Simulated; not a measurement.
**InSe2: sliding across a plane**

Aim: for InSe2, slide the crystal rigidly across a (0 0 1) plane.

Program: an electronic-structure code. Level of theory: DFT PBE, scalar-relativistic, plane waves, PAW. These are calculated values, not measurements.

1 further run of the same task is left out (set aside as unsound or not needed). Runs told in other sessions of the task aren't counted.

**1. The structure to begin with**

Symmetry: P4/nmm, No. 129, tetragonal system. The conventional cell has a = 3.887 Å, b = 3.887 Å, c = 9.733 Å, α = 90.00°, β = 90.00°, γ = 90.00°. In (site symmetry 4mm) has 4 Se at 2.83 Å in its first shell of neighbours. Around Se (site symmetry 4mm) lie 4 In at 2.83 Å. Se (site symmetry -4m2) is surrounded by 4 Se at 2.75 Å.

Structure file:

```
CELL_PARAMETERS angstrom
-3.88739 0.00000 0.00000
0.00000 -3.88739 0.00000
0.00000 0.00000 9.73253
ATOMIC_POSITIONS crystal
In 0.00000 0.50000 0.70359
In 0.50000 0.00000 0.29641
Se 0.00000 0.50000 0.36579
Se 0.50000 0.00000 0.63421
Se 0.00000 0.00000 0.00000
Se 0.50000 0.50000 0.00000
```

It goes back to an entry of the Materials Project, which need not be the stable form.

This cell was relaxed beforehand with the same method: volume 24.51 Å³/atom, gap on the mesh none (metal).

**2. The reference: the undisturbed cell on the scan's mesh**

Input file input.yaml:

```yaml
crystal:
  lattice:
    - [-3.8873932836, 0.0, 0.0]
    - [0.0, -3.8873932836, 0.0]
    - [0.0, 0.0, 9.7325349006]
  atoms:
    - { symbol: In, position: [0.0, 0.5, 0.7035851571] }
    - { symbol: In, position: [0.5, 0.0, 0.2964148429] }
    - { symbol: Se, position: [0.0, 0.5, 0.3657877573] }
    - { symbol: Se, position: [0.5, 0.0, 0.6342122427] }
    - { symbol: Se, position: [1.0, 0.0, 0.0] }
    - { symbol: Se, position: [0.5, 0.5, 0.0] }
basis:
  ecutwfc: 420
kpoints:
  mp_grid: { grid: [12, 12, 5] }
hamiltonian:
  xc: pbe
scf:
  occupations: { method: gaussian, width: 0.15 }
output:
  forces: true
  stress: true
  eigenvalues: true
```

Run with:

```console
$ dft run input.yaml --threads 2 --pin off --max-ram 5120MiB --backend cpu --events-out ev --progress --plain --runs-dir out
```

The program printed, shortened:

```text
Warning: RAYON_NUM_THREADS=2 ignored (pool sized by the plan → 2); use --threads N
[...]
Pseudopotentials: kind: paw
Pseudopotential: In, paw, valence charge 13, recommended cutoff 420 eV (normal), In.paw
Pseudopotential: Se, paw, valence charge 16, recommended cutoff 420 eV (normal), Se.paw
Functional definition: PBE
[...]
Crystal: 6 atoms, lattice volume = 147.076 Å³
Basis set: ecut = 420 eV, 2913 PW (Γ), exchange–correlation on 54×54×144 points (8 copies of the dense FFT grid, shifted against one another)
Bands: 54, of which v1, the nominal top of the filled ones, is band 45 counted from 1 (44 counted from 0)
Symmetry: 16 space group operations
Space group: P4/nmm (ITA 129), of the structure as read, at distance tolerance 5.3e-5 Å
k-points: 84 of 720
[...]
SCF iter   1: F=—  HF=-33073.189594 eV  |F-HF|=—  |Δ(HF+E_count)|=         —  Δρ=1.80e-3  dr2=1.50e-2  ethr=1.77e-3  ⟨swp⟩=6.5  Hψ=16777  notcnv=0  defer=16
[...]
SCF iter   9: F=-33073.185867 eV  HF=-33073.185867 eV  |F-HF|=2.18e-8  |Δ(HF+E_count)|=   9.18e-8  Δρ=3.36e-6  dr2=3.87e-8  ethr=1.11e-10  ⟨swp⟩=8.7  Hψ=19989  notcnv=0
[...]
SCF converged after 9 iterations
Free energy (F): -33073.185867 eV
[...]
E sigma→0 (E₀):  -33073.176226 eV
Entropy (-TS):   -0.019281 eV (-3.214 meV/atom)
Fermi energy:    9.018834 eV
[...]
--- Forces (eV/Å), atoms counted from 1 ---
  atom   1  In     0.00000000     0.00000000     0.00124667
  atom   2  In     0.00000000     0.00000000    -0.00124667
  atom   3  Se     0.00000000     0.00000000    -0.01896982
  atom   4  Se     0.00000000     0.00000000     0.01896982
  atom   5  Se     0.00000000     0.00000000    -0.00000000
  atom   6  Se     0.00000000     0.00000000     0.00000000
[...]
--- Stress (GPa, compression-positive) ---
       -0.144189       0.000000       0.000000
        0.000000      -0.144189       0.000000
        0.000000       0.000000       0.056241
  P = ⅓ Tr σ = -0.0774 GPa (-0.774 kbar)
--- Band table (eV; the first three rows and the last of 84) ---
[...]
```

Run time: 24 s. Hardware: 2 threads of Arm Neoverse V1, shared host; peak memory 0.73 GiB.

Reference values: F = -33073.1859 eV; pressure -0.08 GPa; largest force 0.019 eV/Å; gap on the mesh none (metal).

**3. The same system, input altered**

Changes to input.yaml since step 2:

```diff
@@ -19,6 +19,7 @@
 scf:
-  occupations: { method: gaussian, width: 0.15 }
+  occupations: { method: methfessel_paxton, width: 5.0 }
+  max_iter: 60
 output:
   forces: true
+  eigenvalues: true
   stress: true
-  eigenvalues: true
```

Run with:

```console
$ dft run input.yaml --threads 2 --pin off --max-ram 5120MiB --backend cpu --events-out ev --progress --plain --runs-dir out
```

The program printed, shortened:

```text
Warning: RAYON_NUM_THREADS=2 ignored (pool sized by the plan → 2); use --threads N
band count auto-derived: 112 (N_el = 90.0; filled up to band 45; 54 by the electrons, moments and atoms)
[...]
[... 4 set-up lines as earlier in the session ...]
[...]
Crystal: 6 atoms, lattice volume = 147.076 Å³
Basis set: ecut = 420 eV, 2913 PW (Γ), exchange–correlation on 54×54×144 points (8 copies of the dense FFT grid, shifted against one another)
Bands: 112, of which v1, the nominal top of the filled ones, is band 45 counted from 1 (44 counted from 0)
[... 2 set-up lines as earlier in the session ...]
k-points: 84 of 720
[...]
SCF converged after 10 iterations
Stability not checked: this state was not tested for a lower state beside it, because cold or Methfessel-Paxton smearing, or corrected tetrahedra, fill the levels in a way that the test cannot read (fill_not_monotonic; see scf.lower_state_search)
Free energy (F): -33072.541817 eV
[...]
E sigma→0 (E₀):  -33072.441029 eV
Entropy (-TS):   -0.403152 eV (-67.192 meV/atom)
Fermi energy:    9.630290 eV
[...]
--- Forces (eV/Å), atoms counted from 1 ---
  atom   1  In     0.00000000     0.00000000     0.24621244
  atom   2  In     0.00000000     0.00000000    -0.24621244
  atom   3  Se     0.00000000     0.00000000     0.17882385
  atom   4  Se     0.00000000     0.00000000    -0.17882385
  atom   5  Se     0.00000000     0.00000000     0.00000000
  atom   6  Se     0.00000000     0.00000000     0.00000000
[...]
--- Stress (GPa, compression-positive) ---
        7.659245       0.000000       0.000000
        0.000000       7.659245       0.000000
        0.000000       0.000000       0.344575
  P = ⅓ Tr σ = 5.2210 GPa (52.210 kbar)
--- Band table (eV; the first three rows and the last of 84) ---
[...]
```

Run time: 55 s. Hardware: 2 threads of Arm Neoverse V1, shared host; peak memory 1.2 GiB.

**4. Can this result be trusted?**

This run ends as converged. That alone doesn't make the input a sound one.

In the input, scf.occupations.method is methfessel_paxton; scf.occupations.width is 5.0. Occupations are smeared over electronvolts, wider than many features of the bands.

The way back: set scf.occupations.method to gaussian and scf.occupations.width to 0.15.

```tsv
run	ending	energy change	pressure (GPa)	gap (eV)	force (eV/Å)	cycles	time
step 2	converged	0	-0.1	0.00	0.02	9	24 s
altered	converged	+122.5 meV/atom (σ→0)	5.2	0.00	0.25	10	55 s
```

Changing the smearing moves the energy by +122.5 meV/atom (σ→0 values), and the pressure goes from -0.1 to 5.2 GPa and the largest force goes from 0.02 to 0.25 eV/Å. Cost: 10 SCF cycles against 9, 55 s against 24 s.

**5. The scan: sliding across a plane**

The cut lies on the cell's a–b face, a (0 0 1) plane of area 15.11 Å², between layers 2.88 Å apart (Se below, In above); the cell is 9.7 Å thick. Vector c is tilted by f times 1·a − 1·b (length 5.498 Å) with the atoms' Cartesian places fixed: one unrelaxed fault per cell.

**6. f = 0.167**

Input file input.yaml:

```yaml
crystal:
  lattice:
    - [-3.8873932836, 0.0, 0.0]
    - [0.0, -3.8873932836, 0.0]
    - [-0.6480284604, 0.6480284604, 9.7325349006]
  atoms:
    - { symbol: In, position: [-0.0925827057, 0.5925827057, 0.5553851571] }
    - { symbol: In, position: [0.4752925857, 0.0247074143, 0.1482148429] }
    - { symbol: Se, position: [-0.0362718791, 0.5362718791, 0.2175877573] }
    - { symbol: Se, position: [0.4189817591, 0.0810182409, 0.4860122427] }
    - { symbol: Se, position: [0.85800494, 0.14199506, 0.8518] }
    - { symbol: Se, position: [0.35800494, 0.64199506, 0.8518] }
basis:
  ecutwfc: 420
kpoints:
  mp_grid: { grid: [12, 12, 5] }
hamiltonian:
  xc: pbe
scf:
  occupations: { method: gaussian, width: 0.15 }
output:
  forces: true
  stress: true
  eigenvalues: true
```

Run with:

```console
$ dft run input.yaml --threads 2 --pin off --max-ram 5120MiB --backend cpu --events-out ev --progress --plain --runs-dir out
```

The program printed, shortened:

```text
Warning: RAYON_NUM_THREADS=2 ignored (pool sized by the plan → 2); use --threads N
[...]
[... 4 set-up lines as earlier in the session ...]
[...]
Crystal: 6 atoms, lattice volume = 147.076 Å³
Basis set: ecut = 420 eV, 2901 PW (Γ), exchange–correlation on 54×54×144 points (8 copies of the dense FFT grid, shifted against one another)
Bands: 54, of which v1, the nominal top of the filled ones, is band 45 counted from 1 (44 counted from 0)
Symmetry: 2 space group operations
Space group: Cm (ITA 8), of the structure as read, at distance tolerance 5.3e-5 Å
k-points: 199 of 720 (time reversal used)
[...]
SCF iter   1: F=—  HF=-33073.230765 eV  |F-HF|=—  |Δ(HF+E_count)|=         —  Δρ=1.88e-3  dr2=2.50e-2  ethr=1.77e-3  ⟨swp⟩=6.6  Hψ=39789  notcnv=0  defer=21
[...]
SCF iter   9: F=-33073.225985 eV  HF=-33073.225985 eV  |F-HF|=2.47e-8  |Δ(HF+E_count)|=   8.32e-8  Δρ=3.61e-6  dr2=4.51e-8  ethr=1.11e-10  ⟨swp⟩=9.4  Hψ=48327  notcnv=0
[...]
SCF converged after 9 iterations
Free energy (F): -33073.225985 eV
[...]
E sigma→0 (E₀):  -33073.216672 eV
Entropy (-TS):   -0.018627 eV (-3.105 meV/atom)
Fermi energy:    9.085177 eV
[...]
--- Forces (eV/Å), atoms counted from 1 ---
  atom   1  In    -0.00651265     0.00651265    -0.00876165
  atom   2  In    -0.06385312     0.06385312    -0.07895336
  atom   3  Se     0.01784757    -0.01784757     0.02162257
  atom   4  Se    -0.00572117     0.00572117     0.03853839
  atom   5  Se    -0.04456806    -0.10280816     0.01373561
  atom   6  Se     0.10280816     0.04456806     0.01373561
[...]
--- Stress (GPa, compression-positive) ---
        0.178813       0.217504      -0.006363
        0.217504       0.178813       0.006363
       -0.006363       0.006363      -0.024695
  P = ⅓ Tr σ = 0.1110 GPa (1.110 kbar)
--- Band table (eV; the first three rows and the last of 199) ---
[...]
```

Wall time 91 s (2 threads of Arm Neoverse V1, shared host); peak memory 1.2 GiB.

**7. At f = 0.333**

Input file input.yaml:

```yaml
crystal:
  lattice:
    - [-3.8873932836, 0.0, 0.0]
    - [0.0, -3.8873932836, 0.0]
    - [-1.2956681814, 1.2956681814, 9.7325349006]
  atoms:
    - { symbol: In, position: [-0.1851098729, 0.6851098729, 0.5553851571] }
    - { symbol: In, position: [0.4505999929, 0.0494000071, 0.1482148429] }
    - { symbol: Se, position: [-0.0725219995, 0.5725219995, 0.2175877573] }
    - { symbol: Se, position: [0.3380121195, 0.1619878805, 0.4860122427] }
    - { symbol: Se, position: [0.71609506, 0.28390494, 0.8518] }
    - { symbol: Se, position: [0.21609506, 0.78390494, 0.8518] }
basis:
  ecutwfc: 420
kpoints:
  mp_grid: { grid: [12, 12, 5] }
hamiltonian:
  xc: pbe
scf:
  occupations: { method: gaussian, width: 0.15 }
output:
  forces: true
  stress: true
  eigenvalues: true
```

Run with:

```console
$ dft run input.yaml --threads 2 --pin off --max-ram 5120MiB --backend cpu --events-out ev --progress --plain --runs-dir out
```

The program printed, shortened:

```text
Warning: RAYON_NUM_THREADS=2 ignored (pool sized by the plan → 2); use --threads N
[...]
[... 4 set-up lines as earlier in the session ...]
[...]
Crystal: 6 atoms, lattice volume = 147.076 Å³
Basis set: ecut = 420 eV, 2913 PW (Γ), exchange–correlation on 54×54×144 points (8 copies of the dense FFT grid, shifted against one another)
Bands: 54, of which v1, the nominal top of the filled ones, is band 45 counted from 1 (44 counted from 0)
[... 2 set-up lines as earlier in the session ...]
k-points: 199 of 720 (time reversal used)
[...]
SCF iter   1: F=—  HF=-33073.223780 eV  |F-HF|=—  |Δ(HF+E_count)|=         —  Δρ=1.97e-3  dr2=3.16e-2  ethr=1.77e-3  ⟨swp⟩=6.6  Hψ=39803  notcnv=0  defer=19
[...]
SCF iter   9: F=-33073.218057 eV  HF=-33073.218057 eV  |F-HF|=3.57e-8  |Δ(HF+E_count)|=   2.08e-8  Δρ=3.19e-6  dr2=3.40e-8  ethr=1.11e-10  ⟨swp⟩=9.3  Hψ=48392  notcnv=0
[...]
SCF converged after 9 iterations
Free energy (F): -33073.218057 eV
[...]
E sigma→0 (E₀):  -33073.208445 eV
Entropy (-TS):   -0.019224 eV (-3.204 meV/atom)
Fermi energy:    9.088595 eV
[...]
--- Forces (eV/Å), atoms counted from 1 ---
  atom   1  In    -0.00798437     0.00798437    -0.01610723
  atom   2  In     0.06871441    -0.06871441    -0.07353498
  atom   3  Se    -0.01838188     0.01838188     0.01483714
  atom   4  Se    -0.02356960     0.02356960     0.04699231
  atom   5  Se    -0.08974727    -0.07097024     0.01386871
  atom   6  Se     0.07097024     0.08974727     0.01386871
[...]
--- Stress (GPa, compression-positive) ---
        0.258585       0.227610       0.261371
        0.227610       0.258585      -0.261371
        0.261371      -0.261371      -0.100262
  P = ⅓ Tr σ = 0.1390 GPa (1.390 kbar)
--- Band table (eV; the first three rows and the last of 199) ---
[...]
```

Run time: 90 s. Hardware: 2 threads of Arm Neoverse V1, shared host; peak memory 1.2 GiB.

**8. At f = 0.500**

Input file input.yaml:

```yaml
crystal:
  lattice:
    - [-3.8873932836, 0.0, 0.0]
    - [0.0, -3.8873932836, 0.0]
    - [-1.9436966418, 1.9436966418, 9.7325349006]
  atoms:
    - { symbol: In, position: [-0.2776925786, 0.7776925786, 0.5553851571] }
    - { symbol: In, position: [0.4258925786, 0.0741074214, 0.1482148429] }
    - { symbol: Se, position: [-0.1087938786, 0.6087938786, 0.2175877573] }
    - { symbol: Se, position: [0.2569938786, 0.2430061214, 0.4860122427] }
    - { symbol: Se, position: [0.5741, 0.4259, 0.8518] }
    - { symbol: Se, position: [0.0741, 0.9259, 0.8518] }
basis:
  ecutwfc: 420
kpoints:
  mp_grid: { grid: [12, 12, 5] }
hamiltonian:
  xc: pbe
scf:
  occupations: { method: gaussian, width: 0.15 }
output:
  forces: true
  stress: true
  eigenvalues: true
```

Run with:

```console
$ dft run input.yaml --threads 2 --pin off --max-ram 5120MiB --backend cpu --events-out ev --progress --plain --runs-dir out
```

The program printed, shortened:

```text
[...]
SCF converged after 9 iterations
Free energy (F): -33073.167454 eV
[...]
E sigma→0 (E₀):  -33073.156895 eV
Entropy (-TS):   -0.021118 eV (-3.520 meV/atom)
Fermi energy:    9.025655 eV
[...]
--- Forces (eV/Å), atoms counted from 1 ---
  atom   1  In     0.00000016    -0.00000016    -0.01769208
  atom   2  In    -0.00000016     0.00000016     0.01769208
  atom   3  Se     0.00001200    -0.00001200    -0.03248068
  atom   4  Se    -0.00001200     0.00001200     0.03248068
  atom   5  Se     0.00000000    -0.00000000     0.00000000
  atom   6  Se     0.00000000    -0.00000000     0.00000000
[...]
--- Stress (GPa, compression-positive) ---
        0.009172      -0.000070      -0.000027
       -0.000070       0.009172       0.000027
       -0.000027       0.000027      -0.080322
  P = ⅓ Tr σ = -0.0207 GPa (-0.207 kbar)
--- Band table (eV; the first three rows and the last of 199) ---
[...]
```

Wall time 56 s (2 threads of Arm Neoverse V1, shared host); peak memory 1.2 GiB.

**9. Changed: xc rpbe, ecutwfc left out**

Changes to input.yaml since step 8:

```diff
@@ -12,4 +12,2 @@
     - { symbol: Se, position: [0.0741, 0.9259, 0.8518] }
-basis:
-  ecutwfc: 420
 kpoints:
@@ -17,3 +15,3 @@
 hamiltonian:
-  xc: pbe
+  xc: rpbe
 scf:
@@ -22,3 +20,3 @@
   forces: true
+  eigenvalues: true
   stress: true
-  eigenvalues: true
```

Run with:

```console
$ dft run input.yaml --threads 2 --pin off --max-ram 5120MiB --backend cpu --events-out ev --progress --plain --runs-dir out
```

The program printed, shortened:

```text
Warning: crystal.symmetry: narrowed to the stabiliser of the k-point mesh — unitary ops 16 → 4; excluded 12 operations that carry a point of the 12×12×5 mesh (shift [0, 0, 0]) off the mesh (the run samples exactly the mesh kpoints.mp_grid names, as under crystal.symmetry.detect: false, [...]
Warning: RAYON_NUM_THREADS=2 ignored (pool sized by the plan → 2); use --threads N
[...]
[... 3 set-up lines as earlier in the session ...]
Functional definition: RPBE
[...]
Crystal: 6 atoms, lattice volume = 147.076 Å³
Basis set: ecut = 420 eV, 2909 PW (Γ), exchange–correlation on 54×54×144 points (8 copies of the dense FFT grid, shifted against one another)
Bands: 54, of which v1, the nominal top of the filled ones, is band 45 counted from 1 (44 counted from 0)
Symmetry: 4 space group operations
k-points: 199 of 720
[...]
SCF iter   1: F=—  HF=-33113.977004 eV  |F-HF|=—  |Δ(HF+E_count)|=         —  Δρ=3.08e-3  dr2=4.04e-2  ethr=1.77e-3  ⟨swp⟩=6.5  Hψ=39636  notcnv=0  defer=26
[...]
SCF iter   9: F=-33113.971137 eV  HF=-33113.971137 eV  |F-HF|=1.51e-8  |Δ(HF+E_count)|=   1.18e-7  Δρ=3.80e-6  dr2=2.71e-8  ethr=1.11e-10  ⟨swp⟩=8.9  Hψ=48573  notcnv=0
[...]
SCF converged after 9 iterations
Free energy (F): -33113.971137 eV
[...]
E sigma→0 (E₀):  -33113.960604 eV
Entropy (-TS):   -0.021066 eV (-3.511 meV/atom)
Fermi energy:    9.163384 eV
[...]
--- Forces (eV/Å), atoms counted from 1 ---
  atom   1  In    -0.00000139     0.00000139     0.02327521
  atom   2  In     0.00000139    -0.00000139    -0.02327521
  atom   3  Se     0.00000296    -0.00000296    -0.02499035
  atom   4  Se    -0.00000296     0.00000296     0.02499035
  atom   5  Se     0.00000000    -0.00000000     0.00000000
  atom   6  Se     0.00000000    -0.00000000     0.00000000
[...]
--- Stress (GPa, compression-positive) ---
        1.950407      -0.000122      -0.000008
       -0.000122       1.950407       0.000008
       -0.000008       0.000008       1.465284
  P = ⅓ Tr σ = 1.7887 GPa (17.887 kbar)
--- Band table (eV; the first three rows and the last of 199) ---
[...]
```

It took 54 s on 2 threads of Arm Neoverse V1, shared host; peak memory 1.2 GiB.

```tsv
run	ending	energy change	pressure (GPa)	gap (eV)	force (eV/Å)	cycles	time
step 8	converged	-	0.0	0.00	0.03	9	56 s
variant	converged	not comparable	1.8	0.00	0.02	9	54 s
```

Total energies don't compare across a change of functional; the pressure goes from 0.0 to 1.8 GPa. At this fixed cell a higher pressure means that this functional prefers a larger volume than the reference.

**10. f = 0.083**

Input file input.yaml:

```yaml
crystal:
  lattice:
    - [-3.8873932836, 0.0, 0.0]
    - [0.0, -3.8873932836, 0.0]
    - [-0.3238198605, 0.3238198605, 9.7325349006]
  atoms:
    - { symbol: In, position: [-0.0462635836, 0.5462635836, 0.5553851571] }
    - { symbol: In, position: [0.4876537036, 0.0123462964, 0.1482148429] }
    - { symbol: Se, position: [-0.0181250602, 0.5181250602, 0.2175877573] }
    - { symbol: Se, position: [0.4595151802, 0.0404848198, 0.4860122427] }
    - { symbol: Se, position: [0.92904506, 0.07095494, 0.8518] }
    - { symbol: Se, position: [0.42904506, 0.57095494, 0.8518] }
basis:
  ecutwfc: 420
kpoints:
  mp_grid: { grid: [12, 12, 5] }
hamiltonian:
  xc: pbe
scf:
  occupations: { method: gaussian, width: 0.15 }
output:
  forces: true
  stress: true
  eigenvalues: true
  write_density: true
  write_potential: true
  elf: true
  volumetric_format: npy
```

Run with:

```console
$ dft run input.yaml --threads 2 --pin off --max-ram 5120MiB --backend cpu --events-out ev --progress --plain --runs-dir out
```

The program printed, shortened:

```text
[...]
SCF converged after 9 iterations
Free energy (F): -33073.198933 eV
[...]
E sigma→0 (E₀):  -33073.189624 eV
Entropy (-TS):   -0.018619 eV (-3.103 meV/atom)
Fermi energy:    9.038722 eV
[...]
--- Forces (eV/Å), atoms counted from 1 ---
  atom   1  In    -0.00392705     0.00392705    -0.00079830
  atom   2  In    -0.06582109     0.06582109    -0.02686767
  atom   3  Se     0.02150207    -0.02150207    -0.00424073
  atom   4  Se     0.00026060    -0.00026060     0.02585796
  atom   5  Se    -0.02178799    -0.06977355     0.00300850
  atom   6  Se     0.06977355     0.02178799     0.00300850
[...]
--- Stress (GPa, compression-positive) ---
       -0.045375       0.059926      -0.036155
        0.059926      -0.045375       0.036155
       -0.036155       0.036155       0.043043
  P = ⅓ Tr σ = -0.0159 GPa (-0.159 kbar)
--- Band table (eV; the first three rows and the last of 199) ---
[...]
```

Run time: 2.3 min. Hardware: 2 threads of Arm Neoverse V1, shared host; peak memory 1.2 GiB.

Axes a, b and c in the maps are those of this run's conventional cell (a, b, c = 5.498, 5.498, 9.743 Å).

Density in a lattice plane of the grid's cell (edges 5.50 and 9.74 Å, at 0.250 of the third edge), which holds In and Se.

Ten even steps from ' ' (0.03 e/Å³) to '@' (37.36 e/Å³):
```
                            
                    ....    
                  ..--::    
    ..%%==          ..      
    ..==::                  
                            
                            
                            
                  ..==..    
      ..          --@@::    
    ::--..                  
    ....                    
                            
                            
                            
                            
                            
                            
                            
                            
```
Columns run along the first of these edges and rows up along the second, over one cell in 14 and 20 even steps from the bottom left corner. Atoms in the plane (fractional): In at (0.20, 0.44), In at (0.74, 0.85), Se at (0.23, 0.78), Se at (0.71, 0.51).

ELF in the same plane.

Ten even steps from ' ' (0.00) to '@' (0.86):
```
....::--::......::::--::::::
--++%%%%%%##==::::::    --::
==%%@@%%%%@@##----      ::::
**@@**..--%%%%==::::  ..--::
**%%##==**@@%%--::::::::::::
==%%@@@@@@@@**..............
..==##%%##++....--##%%##==..
..............==%%@@@@@@%%++
::..::::::..--##@@##==##@@##
::--::..::::--%%@@==..++@@##
::::      --::##@@%%%%%%%%**
::--..  ::--::==##%%%%%%**--
::::----::::....::----::....
..............              
::..    ....::..        ..::
--::    ..--==--..    ..--==
==::    ::==++==::    ::==++
--..    ::--==--..    ..--==
..      ....::....    ..::::
                  ..........
```
Columns run along the first of these edges and rows up along the second, over one cell in 14 and 20 even steps from the bottom left corner. Atoms in the plane (fractional): In at (0.20, 0.44), In at (0.74, 0.85), Se at (0.23, 0.78), Se at (0.71, 0.51).

Both are smooth fields of the valence electrons: close to the nuclei they are not physical.

Maxima of ELF outside the ion cores: 0.87 beside Se, off the lines to its neighbours, 0.9 Å from Se; 0.86 in the shell around Se, 0.8 Å from Se.

[end of part 1 of 2]
